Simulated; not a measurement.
Runs of the program on MnRu. It takes space group P-6m2 (No. 187, hexagonal). Conventional cell: a = 2.625 Å, b = 2.625 Å, c = 4.066 Å, α = 90.00°, β = 90.00°, γ = 120.00°. Around Ru (site symmetry -6m2) lie 6 Mn at 2.54 Å and 6 Ru at 2.63 Å. Mn (site symmetry -6m2) is surrounded by 6 Ru at 2.54 Å and 6 Mn at 2.63 Å. The cell comes from a database or a generator and needn't be the stable form of this composition.

```csv
task,level,potentials or basis,cell,k mesh,cutoff (eV),points for each segment of the path,mesh quality,gap on the mesh (eV),pressure (GPa),moment (μB),V0 of scaled cells (Å³/atom),B0 (GPa)
band structure,PBEsol,built-in PAW,as given,9 × 9 × 5,420,14,not flagged,none,-3.8,0.32,-,-
band structure,LDA,built-in PAW,as given,9 × 9 × 5,420,14,not flagged,none,(a),0.22,-,-
single point,PBEsol0,built-in PAW,as given,6 × 6 × 4,420,-,coarse,none,-,0.06,-,-
band structure,BLYP,built-in PAW,as given,9 × 9 × 5,420,14,not flagged,none,(b),0.39,-,-
equation of state,PBEsol,built-in PAW,as given,12 × 12 × 7,420,-,not flagged,-,-,-,11.97,325
band structure,HSEsol,built-in PAW,as given,6 × 6 × 4,420,4,coarse,none,-,3.30,-,-
relaxation of cell and atoms,HSEsol,built-in PAW,relaxed,6 × 6 × 4,420,-,coarse,none,-,3.64,-,-
equation of state,PBEsol,built-in PAW earlier set,as given,12 × 12 × 7,720,-,not flagged,-,-,-,11.97,325
```

Alike in all rows: spin collinear, ferromagnetic start; smearing fermi-dirac 0.05 eV.

Question: Estimate the missing entries.

Answer: (a) -10.8; (b) 19.3.

Caveats: some runs use coarse meshes; the PAW data sets come from PBE, with cores solved anew for the run's functional, which leaves a small shift of forces and pressure; the moment fell far below its start of 4 μB, so a state of higher moment may lie lower in energy (some runs); the magnetic or orbital state may not be the lowest (some runs); the cell was scaled at fixed shape and fractional positions, which overstates the stiffness of a crystal with free parameters, most of all of layers and chains (some runs); the potentials were made for another functional, which shifts forces and pressure (some runs); the volume moved by over 15 % (some runs); the plane-wave basis is chosen anew once the cell has moved, so the energies of steps on either side of that aren't comparable (some runs).

A k mesh can miss the band edges, and the runs leave out spin-orbit coupling on Ru.

A gap of «none» marks a metal or a gap under the smearing width.

Not every run made on this cell is shown here.

Wall time of the runs with 2 atoms in the input: BLYP band structure, 11 s on 2 threads; PBEsol band structure, 12 s on 2 threads; LDA band structure, 20 s on 2 threads; PBEsol0 single point, 59 s on one NVIDIA H100 GPU, with 2 threads; HSEsol band structure, 96 s on one NVIDIA H100 GPU, with 2 threads; PBEsol equation of state (2 runs), 79 s to 2.2 min each on 2 threads; HSEsol cell relaxation, 4.1 min on one NVIDIA H100 GPU, with 2 threads. They ran on 2 threads of various AMD EPYC and Intel Xeon processors, plus one NVIDIA H100 GPU for 3 of the runs. The times give a sense of scale, and aren't a controlled comparison. The hosts were shared, and the program was a development build.
